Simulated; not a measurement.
# C4F6 on InAs (111), part 2 of 3

The task, for InAs: adsorb C4F6 from several starts and take the binding apart.

DFT PBE+D3(BJ), scalar-relativistic, plane waves, PAW. The steps go on from the part before.

## Step 3: C4F6, flat, over a top (In) site

The COD entry's cell or inner coordinates are ideal or old and differ from later refinements, so a difference from it is no clean test against experiment.

input.yaml reads:

```yaml
crystal:
  lattice:
    - [8.6438581907, 0.0, 0.0]
    - [-4.3219290954, 7.4858007799, 0.0]
    - [0.0, 0.0, 22.4110504117]
  atoms:
    - { symbol: As, position: [0.5, 0.0, 0.3569667576] }
    - { symbol: As, position: [0.5, 0.5, 0.3569667576] }
    - { symbol: As, position: [0.0, 0.0, 0.3569667576] }
    - { symbol: As, position: [0.0, 0.5, 0.3569667576] }
    - { symbol: In, position: [0.1666666667, 0.8333333333, 0.3963317167] }
    - { symbol: In, position: [0.1666666667, 0.3333333333, 0.3963317167] }
    - { symbol: In, position: [0.6666666667, 0.8333333333, 0.3963317167] }
    - { symbol: In, position: [0.6666666667, 0.3333333333, 0.3963317167] }
    - { symbol: As, position: [0.6666666667, 0.8333333333, 0.5238354176] }
    - { symbol: As, position: [0.6666666667, 0.3333333333, 0.5238354176] }
    - { symbol: As, position: [0.1666666667, 0.8333333333, 0.5238354176] }
    - { symbol: As, position: [0.1666666667, 0.3333333333, 0.5238354176] }
    - { symbol: In, position: [0.3333333333, 0.6666666667, 0.5536547348] }
    - { symbol: In, position: [0.3333333333, 0.1666666667, 0.5536547348] }
    - { symbol: In, position: [0.8333333333, 0.6666666667, 0.5536547348] }
    - { symbol: In, position: [0.8333333333, 0.1666666667, 0.5536547348] }
    - { symbol: F, position: [-0.2977084248, 0.1617676089, 0.6678840972] }
    - { symbol: C, position: [-0.2217897873, 0.3422609504, 0.6678840972] }
    - { symbol: F, position: [-0.3299777637, 0.4140166456, 0.6678840972] }
    - { symbol: C, position: [-0.0446540356, 0.4496144067, 0.6678840972] }
    - { symbol: F, position: [0.0205130942, 0.6288638813, 0.6678840972] }
    - { symbol: C, position: [0.0802789441, 0.3788198689, 0.6678840972] }
    - { symbol: F, position: [0.0151118143, 0.1995703943, 0.6678840972] }
    - { symbol: C, position: [0.2574146959, 0.4861733251, 0.6678840972] }
    - { symbol: F, position: [0.3333333333, 0.6666666667, 0.6678840972] }
    - { symbol: F, position: [0.3656026722, 0.41441763, 0.6678840972] }
basis:
  ecutwfc: 420
kpoints:
  mp_grid: { grid: [3, 3, 1] }
hamiltonian:
  xc: pbe
  dispersion: d3bj
scf:
  occupations: { method: gaussian, width: 0.1 }
output:
  forces: true
  eigenvalues: true
  write_density: true
  write_potential: true
  elf: true
  volumetric_format: npy
relax:
  adjacent_minimum: "off"
  f_tol: 0.04
  max_steps: 100
  constraints: [{ sites: [0, 1, 2, 3, 4, 5, 6, 7] }]
efield:
  axis: 3
  dipole_correction: true
  ramp_width: 0.04
```

Run with:

```sh
$ dft run input.yaml --threads 4 --pin off --max-ram 10240MiB --backend cpu --events-out ev --progress --plain --runs-dir out
```

Standard output:

```text
Warning: RAYON_NUM_THREADS=4 ignored (pool sized by the plan → 4); use --threads N
Engine: dft, x86_64-unknown-linux-gnu
Pseudopotentials: kind: paw
Pseudopotential: As, paw, valence charge 15, recommended cutoff 420 eV (normal), As.paw
Pseudopotential: In, paw, valence charge 13, recommended cutoff 420 eV (normal), In.paw
Pseudopotential: F, paw, valence charge 7, recommended cutoff 420 eV (normal), F.paw
Pseudopotential: C, paw, valence charge 4, recommended cutoff 420 eV (normal), C.paw
Functional definition: PBE
  parameter kappa = 0.804
  parameter beta = 0.06672455060314922
  exchange = pbe_x(kappa = kappa, mu = beta*pi^2/3)
  correlation = pbe_c(beta = beta)
Crystal: 26 atoms, lattice volume = 1450.134 Å³
Basis set: ecut = 420 eV, 28353 PW (Γ), exchange–correlation on 120×120×300 points (8 copies of the dense FFT grid, shifted against one another)
Bands: 170, of which v1, the nominal top of the filled ones, is band 141 counted from 1 (140 counted from 0)
Symmetry: 1 space group operations
Space group: P1 (ITA 1), of the structure as read, at distance tolerance 1.1e-4 Å
k-points: 5 of 9 (time reversal used)
Non-local potential: As, projectors of the file, l = 0: 2, l = 1: 2, l = 2: 3, l = 3: 1
Non-local potential: In, projectors of the file, l = 0: 2, l = 1: 2, l = 2: 2, l = 3: 2
Non-local potential: F, projectors of the file, l = 0: 2, l = 1: 2, l = 2: 1
Non-local potential: C, projectors of the file, l = 0: 2, l = 1: 2, l = 2: 1
PAW form: soft (Blöchl's): semilocal exchange-correlation on the pseudo side does not see the compensation charge
PAW one-centre angular grid: As, 590 points (default); XC on 64 Gauss nodes
PAW one-centre angular grid: In, 590 points (default); XC on 64 Gauss nodes
PAW one-centre angular grid: F, 110 points (default); XC on 64 Gauss nodes
PAW one-centre angular grid: C, 110 points (default); XC on 64 Gauss nodes
Initial density: superposition of atomic densities (neutral atoms: chi_scale 0, normalization atom), corrected by the library's trained network
Initial wavefunctions: pseudopotential atomic-orbital guess
Functional: x = pbe(κ = 0.804, μ = 0.2195149727645171), c = pbe(β = 0.06672455060314922)
SCF iter   1: F=—  HF=-89480.834474 eV  |F-HF|=—  |Δ(HF+E_count)|=         —  Δρ=3.52e-3  dr2=1.38e0  ethr=1.77e-3  p=0.490 e·Å  D=6.12e-2 V/Å  ΔV_dip=-1.37 eV  dr2_dipole=6.41e-1  V_vac-E_F(+/−)=3.98/5.35 eV  ⟨swp⟩=6.2  Hψ=3484  notcnv=0  defer=24
efield: sawtooth ramp at fractional position 0.9924 (placed from the atoms, in the widest stretch of the axis that holds none; the zero of the levels goes with the place), width 0.0400; the density the first Hamiltonian is built on has a dipole p = 0.490 e·Å; the dipole correction subtracts the counter field D = 6.12e-2 V/Å, which shifts the + side's vacuum level by -1.37 eV against the − side's; the planar-averaged density in the ramp window peaks in size at 2.2e-5 e/Å³
preconditioner: auto → LDOS  [insulator: Δε(μ)=0.643 eV  Ē_g=13.136 eV  σ=0.100 eV  W_gap=0.64  n_scr=212 (ndim 8)  ℏωp=13.4 eV  f_vac=0.589  D(μ)=3.42/eV (n_scr^D=4)  ε∞_Penn≈2.0  β→1.0]
SCF iter   2: F=—  HF=-89483.185168 eV  |F-HF|=—  |Δ(HF+E_count)|=    2.35e0  Δρ=2.06e-2  dr2=6.87e1  ethr=4.90e-4  p=1.545 e·Å  D=1.93e-1 V/Å  ΔV_dip=-4.32 eV  dr2_dipole=3.06e1  V_vac-E_F(+/−)=1.66/5.98 eV  ⟨swp⟩=3.0  Hψ=1533  notcnv=0  defer=106  recentre
SCF iter   3: F=—  HF=-89480.759397 eV  |F-HF|=—  |Δ(HF+E_count)|=    2.43e0  Δρ=2.83e-3  dr2=9.61e-1  ethr=4.90e-4  p=0.584 e·Å  D=7.28e-2 V/Å  ΔV_dip=-1.63 eV  dr2_dipole=4.61e-1  V_vac-E_F(+/−)=3.74/5.37 eV  ⟨swp⟩=3.0  Hψ=1522  notcnv=0  defer=63
SCF iter   4: F=—  HF=-89480.664645 eV  |F-HF|=—  |Δ(HF+E_count)|=   9.48e-2  Δρ=2.06e-3  dr2=4.96e-1  ethr=3.41e-4  p=0.722 e·Å  D=9.01e-2 V/Å  ΔV_dip=-2.02 eV  dr2_dipole=2.26e-1  V_vac-E_F(+/−)=3.36/5.38 eV  ⟨swp⟩=1.0  Hψ=980  notcnv=0  defer=92
[... 34 lines left out ...]
  E_nonlocal   = -1884.829223
  E_hartree    = 84825.624689
  E_xc         = -3011.713239
  E_vxc        = -2258.444922  (∫ρ·V_xc dr)
  E_paw        = -49511.764690  (= ΣΔE_a)
  E_vpaw       = -979.611184  (= ΣTr[D̂ρ^β])
  E_aug_tail   = 0.012554  (compensation charges beyond the density's cutoff)
  E_efield     = 0.031713  (sawtooth field / dipole correction)
  E_vefield    = 4.864067  (∫n·V_field dr)
  E_ewald      = 49645.583613
  E_disp       = -4.015783  (pairwise vdW)
  E_smearing   = -0.044335  (= −TS)
  E_closure    = 0.000000  (closes the sum)
  Σ components = -89481.862348   (vs F -89481.862348, Δ=0.00e0)
--- Forces (eV/Å), atoms counted from 1 ---
  atom   1  As     0.03713593    -0.01945992     0.06549280
  atom   2  As    -0.00002699     0.04527390     0.06337485
  atom   3  As    -0.03852127    -0.02237250     0.06222070
  atom   4  As     0.00183671     0.00288424     0.17663241
  atom   5  In    -0.00708158     0.13137781    -0.10750567
  atom   6  In     0.11479299    -0.06957210    -0.12430763
  atom   7  In     0.00291208     0.00073127    -0.01607260
  atom   8  In    -0.11512017    -0.06241537    -0.11139040
  atom   9  As    -0.00012985     0.00108519    -0.00272372
  atom  10  As     0.00199530     0.00305357    -0.00178301
  atom  11  As    -0.00017324    -0.00242543    -0.00340069
  atom  12  As    -0.00163048     0.00229756    -0.00332222
  atom  13  In     0.00077876     0.00129717    -0.00444484
  atom  14  In    -0.00078531    -0.00098197     0.00750851
  atom  15  In    -0.00055493     0.00091376    -0.00175902
  atom  16  In     0.00006002    -0.00488052    -0.00082971
  atom  17  F     -0.00402045     0.01658044    -0.00095638
  atom  18  C      0.00416762    -0.03538190     0.00102727
  atom  19  F      0.00594497     0.01112299    -0.00055005
  atom  20  C      0.00613638     0.00708482     0.00564790
  atom  21  F      0.00304046    -0.00858946    -0.00145021
  atom  22  C     -0.01064810     0.00602692    -0.00058101
  atom  23  F      0.00463308    -0.00851217     0.00141970
  atom  24  C     -0.00829695     0.03248363    -0.00613874
  atom  25  F      0.00432698    -0.01339725     0.00084914
  atom  26  F     -0.00102575    -0.01419651     0.00304496
  max |Σ_I F_I| component: 2.54e-4 eV/Å
--- Band table (eV; the first three rows and the last of 5) ---
[... 4 lines left out ...]
--- Relaxed structure (33 steps of the walk, 32 accepted, 0 SCFs on fresh bases) ---
  F+E_penalty+E_count = -89481.86234808 eV   max|allowed force component| = 3.538e-2 eV/Å
  atoms:
    - { symbol: As, position: [0.49999999999999994, 0.0, 0.35696675759999996] }
    - { symbol: As, position: [0.49999999999999994, 0.4999999999999999, 0.35696675759999996] }
    - { symbol: As, position: [0.0, 0.0, 0.35696675759999996] }
    - { symbol: As, position: [0.0, 0.4999999999999999, 0.35696675759999996] }
    - { symbol: In, position: [0.16666666669999997, 0.8333333332999998, 0.39633171669999995] }
    - { symbol: In, position: [0.16666666669999997, 0.3333333332999999, 0.39633171669999995] }
    - { symbol: In, position: [0.6666666666999999, 0.8333333332999998, 0.39633171669999995] }
    - { symbol: In, position: [0.6666666666999999, 0.3333333332999999, 0.39633171669999995] }
    - { symbol: As, position: [0.6656587422298541, 0.8337070588964867, 0.5233759544279769] }
    - { symbol: As, position: [0.6370047099836573, 0.32044421669553486, 0.5216312113730366] }
    - { symbol: As, position: [0.1824762150075755, 0.8661854480751914, 0.5217538521693013] }
    - { symbol: As, position: [0.18106147417787116, 0.3181308015352772, 0.521378807702144] }
    - { symbol: In, position: [0.31748136196790344, 0.6596197852313433, 0.5359518687577208] }
    - { symbol: In, position: [0.3345487809208926, 0.16968357358055938, 0.5920426808083787] }
    - { symbol: In, position: [0.8410273294128002, 0.6619670390400789, 0.5374050460176558] }
    - { symbol: In, position: [0.8395297964053084, 0.18115735305713743, 0.5368128894306204] }
    - { symbol: F, position: [-0.07779461375339067, 0.3349862026997604, 0.6816829301709844] }
    - { symbol: C, position: [-0.028280311725941143, 0.5052185506599467, 0.6894884630984803] }
    - { symbol: F, position: [-0.16661447160818704, 0.5305611648858912, 0.6939937000336897] }
    - { symbol: C, position: [0.142067095585185, 0.6395895134600516, 0.6938783957809647] }
    - { symbol: F, position: [0.16804892551627568, 0.8060501481276764, 0.701411500654324] }
    - { symbol: C, position: [0.30121958717851, 0.6237489221980892, 0.6930774153096996] }
    - { symbol: F, position: [0.2753710846160271, 0.45716390069036855, 0.7000038574702593] }
    - { symbol: C, position: [0.47198493391682006, 0.7582379572415998, 0.6884159191276679] }
    - { symbol: F, position: [0.5213844409428989, 0.9284939008956077, 0.6815973698166258] }
    - { symbol: F, position: [0.6096145257780945, 0.7322226178227275, 0.692536602479488] }
```

Wall time 15 min (4 threads of Intel Xeon 6975P-C (Granite Rapids), shared host); peak memory 4.7 GiB.

The steps of the relaxation:

```
step  E - E(step 1) (eV/cell)  largest force component (eV/Å)
   1                   0.0000                          1.2821
   2                  -0.6779                          0.7650
   3                  -0.9653                          0.3419
   4                  -1.0880                          0.1424
   5                  -1.1354                          0.1184
   6                  -1.1242                          0.4719
   7                  -1.1537                          0.0629
   8                  -1.1657                          0.1061
   9                  -1.1846                          0.1252
  10                  -1.2076                          0.1735
  11                  -1.2111                          0.2006
  12                  -1.2229                          0.0930
  13                  -1.2281                          0.0552
  14                  -1.2326                          0.0701
  15                  -1.2379                          0.1725
  16                  -1.2422                          0.2038
  17                  -1.2461                          0.1289
  18                  -1.2521                          0.0710
  19                  -1.2569                          0.0553
  20                  -1.2618                          0.0489
  21                  -1.2677                          0.0679
  22                  -1.2732                          0.1843
  23                  -1.2770                          0.3635
  24                  -1.2793                          0.3679
  25                  -1.2838                          0.3027
  26                  -1.2891                          0.1986
  27                  -1.2919                          0.1124
  28                  -1.2936                          0.0650
  29                  -1.2952                          0.0746
  30                  -1.2971                          0.0761
  31                  -1.2983                          0.0406
  32                  -1.2992                          0.0494
  33                  -1.2995                          0.0354
```

Step 1 is the start. Step 6 was tried and not accepted.

Read from this run: work function 3.59 eV (top face), 5.58 eV (bottom face); dipole along +c 0.713 e·Å per cell.

Plane-averaged electrostatic potential energy of an electron across the slab, counted from the Fermi level:

z (Å), V (eV) and a bar:
```
     2.09       5.58 ##############################
     2.39       5.58 ##############################
     2.99       5.58 ##############################
     3.29       5.58 ##############################
     3.59       5.58 ##############################
     4.18       5.58 ##############################
     4.48       5.58 ##############################
     4.78       5.58 ##############################
     5.38       5.56 ##############################
     5.68       5.53 ##############################
     5.98       5.46 ##############################
     6.57       4.93 #############################
     6.87       4.12 ###########################
     7.17       2.19 ######################
     7.77      -0.64 ################
     8.07      -2.51 ############
     8.37      -5.95 ####
     8.96      -6.02 ####
     9.26      -3.82 #########
     9.56      -0.86 ###############
    10.16       2.85 ########################
    10.46       2.72 ########################
    10.76       1.25 ####################
    11.35      -4.08 ########
    11.65      -5.68 ####
    11.95      -6.99 #
    12.25      -7.13 #
    12.85      -1.81 #############
    13.15      -0.18 #################
    13.45       0.67 ###################
    14.04       2.27 ######################
    14.34       2.64 #######################
    14.64       2.03 ######################
    15.24      -5.68 ####
    15.54      -7.64 
    15.84      -4.38 #######
    16.43       2.73 ########################
    16.73       3.31 #########################
    17.03       3.50 #########################
    17.63       3.58 #########################
    17.93       3.59 #########################
    18.23       3.59 #########################
    18.83       3.59 #########################
    19.12       3.59 #########################
    19.42       3.59 #########################
    20.02       3.59 #########################
    20.32       3.59 #########################
    20.62       3.59 #########################
    21.22       3.59 #########################
    21.51       3.59 #########################
```

Density in a lattice plane of the grid's cell (edges 8.64 and 22.41 Å, at 0.318 of the third edge), which holds In and As and F.

Values in e/Å³, 12 rows by 6 columns:
```
0.00 0.00 0.00 0.00 0.00 0.00
0.00 0.00 0.00 0.00 0.00 0.00
0.01 0.01 0.00 0.00 0.00 0.01
0.53 0.04 0.02 0.01 0.01 0.77
0.07 0.14 0.19 0.17 0.13 0.08
0.16 6.83 0.14 0.20 4.91 0.15
0.12 5.30 0.09 0.12 5.29 0.10
0.08 0.10 0.08 0.08 0.10 0.08
0.00 0.00 0.00 0.00 0.00 0.00
0.00 0.00 0.00 0.00 0.00 0.00
0.00 0.00 0.00 0.00 0.00 0.00
0.00 0.00 0.00 0.00 0.00 0.00
```
Columns run along the first of these edges and rows up along the second, over one cell in 6 and 12 even steps from the bottom left corner. Atoms in the plane (fractional): In at (0.17, 0.40), In at (0.67, 0.40), As at (0.64, 0.52), As at (0.18, 0.52), F at (0.92, 0.68).

ELF in the same plane.

Ten even steps from ' ' (0.00) to '@' (0.82):
```
                    
                    
                    
                    
    ..              
@@  ==          ==@@
**      ****    ::@@
..----------==--....
==##**%%::######**--
==##++%%  %%**##++::
..::--::  ..--::..  
--..  --==--..  --==
==::::==**==::::==**
..    ..==..    ..==
                    
                    
                    
                    
                    
                    
```
Columns run along the first of these edges and rows up along the second, over one cell in 10 and 20 even steps from the bottom left corner. Atoms in the plane (fractional): In at (0.17, 0.40), In at (0.67, 0.40), As at (0.64, 0.52), As at (0.18, 0.52), F at (0.92, 0.68).

Both are smooth fields of the valence electrons: close to the nuclei they are not physical.

The highest ELF values outside the cores: 0.94 outside the outer layer, 0.8 Å from C; 0.94 beside C, off the lines to its neighbours, 0.7 Å from C.

## Step 4: The lowest end once more, with its density

input.yaml reads:

```yaml
crystal:
  lattice:
    - [8.6438581907, 0.0, 0.0]
    - [-4.3219290954, 7.4858007799, 0.0]
    - [0.0, 0.0, 22.4110504117]
  atoms:
    - { symbol: As, position: [0.5, 0.0, 0.3569667576] }
    - { symbol: As, position: [0.5, 0.5, 0.3569667576] }
    - { symbol: As, position: [0.0, 0.0, 0.3569667576] }
    - { symbol: As, position: [0.0, 0.5, 0.3569667576] }
    - { symbol: In, position: [0.1666666667, 0.8333333333, 0.3963317167] }
    - { symbol: In, position: [0.1666666667, 0.3333333333, 0.3963317167] }
    - { symbol: In, position: [0.6666666667, 0.8333333333, 0.3963317167] }
    - { symbol: In, position: [0.6666666667, 0.3333333333, 0.3963317167] }
    - { symbol: As, position: [0.6656587422, 0.8337070589, 0.5233759544] }
    - { symbol: As, position: [0.63700471, 0.3204442167, 0.5216312114] }
    - { symbol: As, position: [0.182476215, 0.8661854481, 0.5217538522] }
    - { symbol: As, position: [0.1810614742, 0.3181308015, 0.5213788077] }
    - { symbol: In, position: [0.317481362, 0.6596197852, 0.5359518688] }
    - { symbol: In, position: [0.3345487809, 0.1696835736, 0.5920426808] }
    - { symbol: In, position: [0.8410273294, 0.661967039, 0.537405046] }
    - { symbol: In, position: [0.8395297964, 0.1811573531, 0.5368128894] }
    - { symbol: F, position: [-0.0777946138, 0.3349862027, 0.6816829302] }
    - { symbol: C, position: [-0.0282803117, 0.5052185507, 0.6894884631] }
    - { symbol: F, position: [-0.1666144716, 0.5305611649, 0.6939937] }
    - { symbol: C, position: [0.1420670956, 0.6395895135, 0.6938783958] }
    - { symbol: F, position: [0.1680489255, 0.8060501481, 0.7014115007] }
    - { symbol: C, position: [0.3012195872, 0.6237489222, 0.6930774153] }
    - { symbol: F, position: [0.2753710846, 0.4571639007, 0.7000038575] }
    - { symbol: C, position: [0.4719849339, 0.7582379572, 0.6884159191] }
    - { symbol: F, position: [0.5213844409, 0.9284939009, 0.6815973698] }
    - { symbol: F, position: [0.6096145258, 0.7322226178, 0.6925366025] }
basis:
  ecutwfc: 420
kpoints:
  mp_grid: { grid: [3, 3, 1] }
hamiltonian:
  xc: pbe
  dispersion: d3bj
scf:
  occupations: { method: gaussian, width: 0.1 }
output:
  forces: true
  eigenvalues: true
  write_density: true
  volumetric_format: npy
efield:
  axis: 3
  dipole_correction: true
  ramp_width: 0.04
```

Run with:

```sh
$ dft run input.yaml --threads 4 --pin off --max-ram 10240MiB --backend cpu --events-out ev --progress --plain --runs-dir out
```

Standard output, cut to the lines that bear on the results:

```text
[...]
SCF converged after 14 iterations
Free energy (F): -89481.862349 eV
[...]
E sigma→0 (E₀):  -89481.840181 eV
Entropy (-TS):   -0.044336 eV (-1.705 meV/atom)
Fermi energy:    -0.011513 eV
Dipole field:    D = 0.088955 V/Å  (p = 0.712878 e·Å, saw-weighted, corrected)
Work function:   Φ+ = 3.5906 eV   Φ− = 5.5842 eV
[...]
  atom   2  As    -0.00002897     0.04527444     0.06336853
  atom   3  As    -0.03852231    -0.02236726     0.06221513
  atom   4  As     0.00183818     0.00288122     0.17663678
  atom   5  In    -0.00708051     0.13140035    -0.10748802
  atom   6  In     0.11481392    -0.06958755    -0.12429516
  atom   7  In     0.00291263     0.00073146    -0.01606645
  atom   8  In    -0.11513914    -0.06243095    -0.11137861
[...]
--- Band table (eV; the first three rows and the last of 5) ---
[...]
```

Run time: 31 s. Hardware: 4 threads of Intel Xeon 6975P-C (Granite Rapids), shared host; peak memory 4.4 GiB.

From the log: work function 3.59 eV (top face), 5.58 eV (bottom face); dipole along +c 0.713 e·Å per cell.

Density in a lattice plane of the grid's cell (edges 8.64 and 22.41 Å, at 0.318 of the third edge), which holds In and As and F. It is the smooth density of the valence electrons, not physical close to the nuclei.

Values in e/Å³, 12 rows by 6 columns:
```
0.00 0.00 0.00 0.00 0.00 0.00
0.00 0.00 0.00 0.00 0.00 0.00
0.01 0.01 0.00 0.00 0.00 0.01
0.53 0.04 0.02 0.01 0.01 0.77
0.07 0.14 0.19 0.17 0.13 0.08
0.16 6.83 0.14 0.20 4.91 0.15
0.12 5.30 0.09 0.12 5.29 0.10
0.08 0.10 0.08 0.08 0.10 0.08
0.00 0.00 0.00 0.00 0.00 0.00
0.00 0.00 0.00 0.00 0.00 0.00
0.00 0.00 0.00 0.00 0.00 0.00
0.00 0.00 0.00 0.00 0.00 0.00
```
Columns run along the first of these edges and rows up along the second, over one cell in 6 and 12 even steps from the bottom left corner. Atoms in the plane (fractional): In at (0.17, 0.40), In at (0.67, 0.40), As at (0.64, 0.52), As at (0.18, 0.52), F at (0.92, 0.68).

(Part 2 of 3 ends here.)
